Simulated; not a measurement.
# CH₃AlOS₂: one molecule under many settings

How do the results and run time of CH₃AlOS₂ respond when the settings are drawn wide?

Computed with an electronic-structure code, Gaussian basis. Level: the settings change from run to run.

### Step 1. The relaxed structure

An earlier PBE0-D4 in a triple-zeta def2 set relaxation fixed the geometry.

SMILES `[SH][Al]1[O]C[S]1`, 8 atoms, charge 0, spin multiplicity 1.

Atoms are counted from 1 here; the program's logs count them from 0.

Bond lengths: S1–Al2 2.162 Å, S1–H6 1.346 Å, Al2–O3 1.719 Å, Al2–S5 2.149 Å, O3–C4 1.408 Å, C4–S5 1.879 Å, C4–H7 1.092 Å, C4–H8 1.092 Å. Angles: Al2–S1–H6 91.0°, S1–Al2–O3 130.7°, S1–Al2–S5 142.8°, O3–Al2–S5 86.5°, Al2–O3–C4 95.6°, O3–C4–S5 107.7°, O3–C4–H7 111.3°, O3–C4–H8 111.3°, S5–C4–H7 107.9°, S5–C4–H8 107.9°, H7–C4–H8 110.6°, Al2–S5–C4 70.2°.

### Step 2. r2SCAN50/cc-pVDZ

Options: D4 dispersion.

File in.yaml:

```yaml
crystal:
  periodic: [false, false, false]
  atoms:
    - {symbol: S, position_ang: [1.408618, -2.242504, 1.373756]}
    - {symbol: Al, position_ang: [0.399731, -0.593350, 0.405167]}
    - {symbol: O, position_ang: [-0.323021, -0.480717, -1.150506]}
    - {symbol: C, position_ang: [-0.736549, 0.858047, -1.013479]}
    - {symbol: S, position_ang: [-0.199971, 1.451035, 0.687337]}
    - {symbol: H, position_ang: [1.626343, -1.494150, 2.471538]}
    - {symbol: H, position_ang: [-0.259777, 1.498845, -1.757869]}
    - {symbol: H, position_ang: [-1.823275, 0.945692, -1.071744]}
basis:
  gaussian: {orbitals: cc-pVDZ}
hamiltonian: {xc: {name: r2SCAN50}, dispersion: d4}
output: {forces: true}
```

On the command line:

```
$ dft run in.yaml --threads 2 --pin off --events-out ev --progress --plain --max-ram 4352MiB
```

What it wrote, shortened:

```text
Functional definition: r2SCAN50
  name "r2SCAN50"
  cite "Bursch, Neugebauer, Ehlert & Grimme, J. Chem. Phys. 156, 134105 (2022) doi:10.1063/5.0086040"
  cite "Furness, Kaplan, Ning, Perdew & Sun, J. Phys. Chem. Lett. 11, 8208 (2020) doi:10.1021/acs.jpclett.0c02405"
  cite "Furness, Kaplan, Ning, Perdew & Sun, J. Phys. Chem. Lett. 11, 9248 (2020) doi:10.1021/acs.jpclett.0c03077"
  parent r2scan
[...]
956 factors; integrals over basis functions are off by at most 1.3e-3 eV
[...]
mean field -31398.44704802 eV, -1153.8716463829 hartree, gradient 6.0e-5 eV, S^2 0.000000; 0 other end points of the search recorded, 0 dependent functions left out
[...]
reference -31398.44705473 eV, -1153.8716466295 hartree; 31, 31 occupied and 66, 66 virtual orbitals, 956 factors
Total energy: -31398.51834328 eV, -1153.8742664352 hartree
Atom 0 at     1.408618    -2.242504     1.373756 Å, force     0.006060     0.014104     0.025035 eV/Å
Atom 1 at     0.399731    -0.593350     0.405167 Å, force     0.344082    -0.302245     0.540433 eV/Å
Atom 2 at    -0.323021    -0.480717    -1.150506 Å, force    -0.331400     0.503136    -0.349604 eV/Å
Atom 3 at    -0.736549     0.858047    -1.013479 Å, force    -0.005719    -0.184532    -0.161529 eV/Å
Atom 4 at    -0.199971     1.451035     0.687337 Å, force    -0.042205     0.023066    -0.077934 eV/Å
Atom 5 at     1.626343    -1.494150     2.471538 Å, force     0.013876    -0.018849     0.016583 eV/Å
Atom 6 at    -0.259777     1.498845    -1.757869 Å, force    -0.018864    -0.026663     0.015144 eV/Å
Atom 7 at    -1.823275     0.945692    -1.071744 Å, force     0.034170    -0.008016    -0.008128 eV/Å
Dipole moment:     0.070259     0.025516     0.180327 e Å
```

Wall time 4.9 s (2 threads of Arm Neoverse V2, shared host).

Largest force 0.708 eV/Å, dipole 0.94 D.

### Step 3. r2SCAN/def2-mTZVPP

Options: atoms shaken by 0.08 Å, rVV10 dispersion.

File in.yaml:

```yaml
crystal:
  periodic: [false, false, false]
  atoms:
    - {symbol: S, position_ang: [1.343929, -2.239495, 1.327519]}
    - {symbol: Al, position_ang: [0.489859, -0.595027, 0.434856]}
    - {symbol: O, position_ang: [-0.410171, -0.397415, -1.057078]}
    - {symbol: C, position_ang: [-0.865368, 0.824407, -1.059741]}
    - {symbol: S, position_ang: [-0.131976, 1.501167, 0.808980]}
    - {symbol: H, position_ang: [1.576422, -1.423301, 2.504887]}
    - {symbol: H, position_ang: [-0.446902, 1.392157, -1.732859]}
    - {symbol: H, position_ang: [-1.816804, 0.986033, -1.099010]}
basis:
  gaussian: {orbitals: def2-mTZVPP}
hamiltonian: {xc: {name: r2SCAN}, dispersion: rvv10}
```

Launched as before.

What it wrote, shortened:

```text
Functional definition: r2SCAN+rVV10
  name "r2SCAN+rVV10"
  cite "Furness, Kaplan, Ning, Perdew & Sun, J. Phys. Chem. Lett. 11, 8208 (2020) doi:10.1021/acs.jpclett.0c02405"
  cite "Furness, Kaplan, Ning, Perdew & Sun, J. Phys. Chem. Lett. 11, 9248 (2020) doi:10.1021/acs.jpclett.0c03077"
  cite "Vydrov & Van Voorhis, J. Chem. Phys. 133, 244103 (2010) doi:10.1063/1.3521275"
  cite "Sabatini, Gorni & de Gironcoli, Phys. Rev. B 87, 041108(R) (2013) doi:10.1103/PhysRevB.87.041108"
  cite "Ning et al., Phys. Rev. B 106, 075422 (2022) doi:10.1103/PhysRevB.106.075422"
  parent "r2scan"
[...]
1236 factors; their error is unknown
[...]
mean field -31397.59834694 eV, -1153.8404571936 hartree, gradient 4.6e-5 eV, S^2 0.000000; 0 other end points of the search recorded, 0 dependent functions left out
reference -31397.59835772 eV, -1153.8404575898 hartree; 31, 31 occupied and 103, 103 virtual orbitals, 1236 factors
Total energy: -31397.59835772 eV, -1153.8404575898 hartree
```

Run time: 6.5 s. Hardware: 2 threads of Arm Neoverse V2, shared host.

### Step 4. r2SCAN0/6-31G*

Options: density fitting with def2-universal-jkfit.

File in.yaml:

```yaml
crystal:
  periodic: [false, false, false]
  atoms:
    - {symbol: S, position_ang: [1.408618, -2.242504, 1.373756]}
    - {symbol: Al, position_ang: [0.399731, -0.593350, 0.405167]}
    - {symbol: O, position_ang: [-0.323021, -0.480717, -1.150506]}
    - {symbol: C, position_ang: [-0.736549, 0.858047, -1.013479]}
    - {symbol: S, position_ang: [-0.199971, 1.451035, 0.687337]}
    - {symbol: H, position_ang: [1.626343, -1.494150, 2.471538]}
    - {symbol: H, position_ang: [-0.259777, 1.498845, -1.757869]}
    - {symbol: H, position_ang: [-1.823275, 0.945692, -1.071744]}
basis:
  gaussian: {orbitals: "6-31G*", fitting: {mean_field: def2-universal-jkfit}}
hamiltonian: {xc: {name: r2SCAN0}}
output: {forces: true}
```

Same command.

What it wrote, shortened:

```text
Functional definition: r2SCAN0
  name "r2SCAN0"
  cite "Bursch, Neugebauer, Ehlert & Grimme, J. Chem. Phys. 156, 134105 (2022) doi:10.1063/5.0086040"
  cite "Furness, Kaplan, Ning, Perdew & Sun, J. Phys. Chem. Lett. 11, 8208 (2020) doi:10.1021/acs.jpclett.0c02405"
  cite "Furness, Kaplan, Ning, Perdew & Sun, J. Phys. Chem. Lett. 11, 9248 (2020) doi:10.1021/acs.jpclett.0c03077"
  parent r2scan
[...]
590 factors; integrals over basis functions are off by at most 8.0e-2 eV
[...]
mean field -31397.51602110 eV, -1153.8374317748 hartree, gradient 6.6e-6 eV, S^2 0.000000; 0 other end points of the search recorded, 0 dependent functions left out
[...]
reference -31397.51603008 eV, -1153.8374321046 hartree; 31, 31 occupied and 62, 62 virtual orbitals, 590 factors
Total energy: -31397.51603008 eV, -1153.8374321046 hartree
Atom 0 at     1.408618    -2.242504     1.373756 Å, force    -0.004856     0.111068     0.078242 eV/Å
Atom 1 at     0.399731    -0.593350     0.405167 Å, force     0.063233    -0.089187     0.072492 eV/Å
Atom 2 at    -0.323021    -0.480717    -1.150506 Å, force    -0.089446     0.060613    -0.155154 eV/Å
Atom 3 at    -0.736549     0.858047    -1.013479 Å, force    -0.089965     0.066819    -0.150933 eV/Å
Atom 4 at    -0.199971     1.451035     0.687337 Å, force     0.048726     0.053630     0.153883 eV/Å
Atom 5 at     1.626343    -1.494150     2.471538 Å, force     0.027175    -0.085575    -0.006873 eV/Å
Atom 6 at    -0.259777     1.498845    -1.757869 Å, force    -0.034149    -0.078691     0.029057 eV/Å
Atom 7 at    -1.823275     0.945692    -1.071744 Å, force     0.079283    -0.038676    -0.020714 eV/Å
Dipole moment:     0.043344     0.056874     0.144278 e Å
```

Wall time 3.3 s (2 threads of Arm Neoverse V2, shared host).

Largest force 0.189 eV/Å, dipole 0.77 D.

### Step 5. wB97X-V/cc-pVDZ

Options: atoms shaken by 0.08 Å, density fitting with cc-pVTZ-jkfit, relativity set to scalar.

File in.yaml:

```yaml
crystal:
  periodic: [false, false, false]
  atoms:
    - {symbol: S, position_ang: [1.474980, -2.195199, 1.543836]}
    - {symbol: Al, position_ang: [0.368339, -0.544301, 0.507701]}
    - {symbol: O, position_ang: [-0.478800, -0.452127, -1.189457]}
    - {symbol: C, position_ang: [-0.557532, 0.932754, -0.957468]}
    - {symbol: S, position_ang: [-0.207892, 1.430505, 0.651936]}
    - {symbol: H, position_ang: [1.540229, -1.500277, 2.512707]}
    - {symbol: H, position_ang: [-0.284353, 1.631025, -1.805003]}
    - {symbol: H, position_ang: [-1.787968, 0.941856, -1.002113]}
basis:
  gaussian: {orbitals: cc-pVDZ, fitting: {mean_field: cc-pVTZ-jkfit}}
hamiltonian: {xc: {name: wB97X-V}, pseudopotentials: {relativity: scalar}}
output: {forces: true}
```

The command is unchanged.

What it wrote, shortened:

```text
Functional definition: wB97X-V
  name "wB97X-V"
  cite "Mardirossian & Head-Gordon, Phys. Chem. Chem. Phys. 16, 9904 (2014) doi:10.1039/C3CP54374A"
  cite "Becke, J. Chem. Phys. 107, 8554 (1997) doi:10.1063/1.475007"
  cite "Vydrov & Van Voorhis, J. Chem. Phys. 133, 244103 (2010) doi:10.1063/1.3521275"
[...]
      + integral(e_c_pw_opposite_spin*poly(b97_u_opposite, cos0, cos1)) + vv10(b, c)
611 factors; integrals over basis functions are off by at most 1.1e-1 eV
611 factors; integrals over basis functions are off by at most 4.8e-7 eV
[...]
mean field -31460.98902415 eV, -1156.1700216134 hartree, gradient 6.3e-5 eV, S^2 0.000000; 0 other end points of the search recorded, 0 dependent functions left out
[...]
reference -31460.98902226 eV, -1156.1700215437 hartree; 31, 31 occupied and 66, 66 virtual orbitals, 611 factors
Total energy: -31460.98902226 eV, -1156.1700215437 hartree
Relativity: scalar
Atom 0 at     1.474980    -2.195199     1.543836 Å, force    -0.964381    -3.004530    -5.727468 eV/Å
Atom 1 at     0.368339    -0.544301     0.507701 Å, force     0.239202    -2.991575    -1.550541 eV/Å
Atom 2 at    -0.478800    -0.452127    -1.189457 Å, force     3.321425    -0.887521     2.178494 eV/Å
Atom 3 at    -0.557532     0.932754    -0.957468 Å, force    -7.255157     0.116232    -4.024386 eV/Å
Atom 4 at    -0.207892     1.430505     0.651936 Å, force     1.063046     2.530034     2.889091 eV/Å
Atom 5 at     1.540229    -1.500277     2.512707 Å, force     0.486382     3.709318     5.481474 eV/Å
Atom 6 at    -0.284353     1.631025    -1.805003 Å, force     0.705015    -0.762386     0.787933 eV/Å
Atom 7 at    -1.787968     0.941856    -1.002113 Å, force     2.404468     1.290428    -0.034596 eV/Å
Dipole moment:     0.111253     0.129460     0.332674 e Å
```

Run time: 6.5 s. Hardware: 2 threads of Arm Neoverse V2, shared host.

Largest force 8.297 eV/Å, dipole 1.80 D.

### Step 6. wB97M-V/6-31G*

This run has charge +1, multiplicity 2.

File in.yaml:

```yaml
crystal:
  periodic: [false, false, false]
  atoms:
    - {symbol: S, position_ang: [1.408618, -2.242504, 1.373756]}
    - {symbol: Al, position_ang: [0.399731, -0.593350, 0.405167]}
    - {symbol: O, position_ang: [-0.323021, -0.480717, -1.150506]}
    - {symbol: C, position_ang: [-0.736549, 0.858047, -1.013479]}
    - {symbol: S, position_ang: [-0.199971, 1.451035, 0.687337]}
    - {symbol: H, position_ang: [1.626343, -1.494150, 2.471538]}
    - {symbol: H, position_ang: [-0.259777, 1.498845, -1.757869]}
    - {symbol: H, position_ang: [-1.823275, 0.945692, -1.071744]}
basis:
  gaussian: {orbitals: "6-31G*"}
total_charge: 1
magnetization: {spin_polarized: true, initial_magnetization: 1}
hamiltonian: {xc: {name: wB97M-V}}
output: {forces: true}
```

Same command.

What it wrote, shortened:

```text
Functional definition: wB97M-V
  name "wB97M-V"
  cite "Mardirossian & Head-Gordon, J. Chem. Phys. 144, 214110 (2016) doi:10.1063/1.4952647"
  cite "Becke, J. Chem. Phys. 107, 8554 (1997) doi:10.1063/1.475007"
  cite "Vydrov & Van Voorhis, J. Chem. Phys. 133, 244103 (2010) doi:10.1063/1.3521275"
  # Of w^i u^j: cxij and so on, Table III.
[...]
  gx(w, u) = 1 - cx + cx01*u + cx10*w
  gss(w, u) = css00 + css04*u^4 + css10*w + css20*w^2 + css43*w^4*u^3
  gos(w, u) = cos00 + cos10*w + (cos20 + cos21*u)*w^2 + (cos60 + cos61*u)*w^6
[...]
      + integral(e_c_pw_mod_opposite_spin*gos(b97_w_opposite, b97_u_opposite)) + vv10(b, c)
865 factors; integrals over basis functions are off by at most 8.0e-4 eV
243 factors; integrals over basis functions are off by at most 3.4e-6 eV
[...]
mean field -31389.99658454 eV, -1153.5610975778 hartree, gradient 3.4e-5 eV, S^2 0.753589; 4 other end points of the search recorded, 0 dependent functions left out
[...]
reference -31389.99663087 eV, -1153.5610992806 hartree; 31, 30 occupied and 62, 63 virtual orbitals, 865 factors
Total energy: -31389.99663087 eV, -1153.5610992806 hartree
Atom 0 at     1.408618    -2.242504     1.373756 Å, force    -0.327882     0.650393    -0.222631 eV/Å
Atom 1 at     0.399731    -0.593350     0.405167 Å, force     1.209216    -3.406965     0.007984 eV/Å
Atom 2 at    -0.323021    -0.480717    -1.150506 Å, force    -0.134066     0.774304     0.318861 eV/Å
Atom 3 at    -0.736549     0.858047    -1.013479 Å, force     0.075741    -0.783210    -0.458663 eV/Å
Atom 4 at    -0.199971     1.451035     0.687337 Å, force    -0.731796     2.138724     0.056947 eV/Å
Atom 5 at     1.626343    -1.494150     2.471538 Å, force     0.099602    -0.036501     0.197519 eV/Å
Atom 6 at    -0.259777     1.498845    -1.757869 Å, force     0.072782     0.391207    -0.023814 eV/Å
Atom 7 at    -1.823275     0.945692    -1.071744 Å, force    -0.263596     0.272047     0.123798 eV/Å
Dipole moment:    -0.224905     0.920733     0.229675 e Å
```

It took 21 s on 2 threads of Arm Neoverse V2, shared host; peak memory 0.47 GiB.

Largest force 3.615 eV/Å, ⟨S²⟩ 0.754.

(Part 1 of 2 ends here.)
